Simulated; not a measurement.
# Cd3Se: equation of state with PBEsol

Crystal: Cd3Se.

```
Cd Se
1.0
    -2.04095    2.04095    6.08708
     2.04095   -2.04095    6.08708
     2.04095    2.04095   -6.08708
Cd Se
3 1
Direct
  0.50000 0.50000 0.00000
  0.25000 0.75000 0.50000
  0.75000 0.25000 0.50000
  0.00000 0.00000 0.00000
```

The cell comes from a database or a generator and needn't be the stable form of this composition.

* Program: an electronic-structure code
* Task: equation of state
* Functional: PBEsol
* Potentials or basis: all-electron LAPW, scalar-relativistic
* Basis error allowed: 0.001 eV/atom
* k mesh: 9 × 9 × 9
* Occupations: fermi-dirac, width 0.05 eV
* Spin: no spin polarisation

| Quantity | Value |
| --- | --- |
| Equilibrium volume | 23.15 Å³/atom (rough: see the caveat) |
| Bulk modulus at fixed shape and positions | 52 GPa (rough) |

Energy against volume, from the lowest point:
| volume (Å³/atom) | energy (meV/atom) |
| --- | --- |
| 23.834 | 0.00 |
| 24.341 | 5.87 |
| 24.849 | 14.35 |
| 25.356 | 25.10 |
| 25.863 | 37.82 |
| 26.370 | 52.23 |
| 26.877 | 68.12 |

All runs of the series together: 5 min on 2 threads of Arm Neoverse V2, with other jobs on the host.

Caveat: the minimum lies near or beyond the end of the volumes run; the cell was scaled at fixed shape and fractional positions, which overstates the stiffness of a crystal with free parameters, most of all of layers and chains.
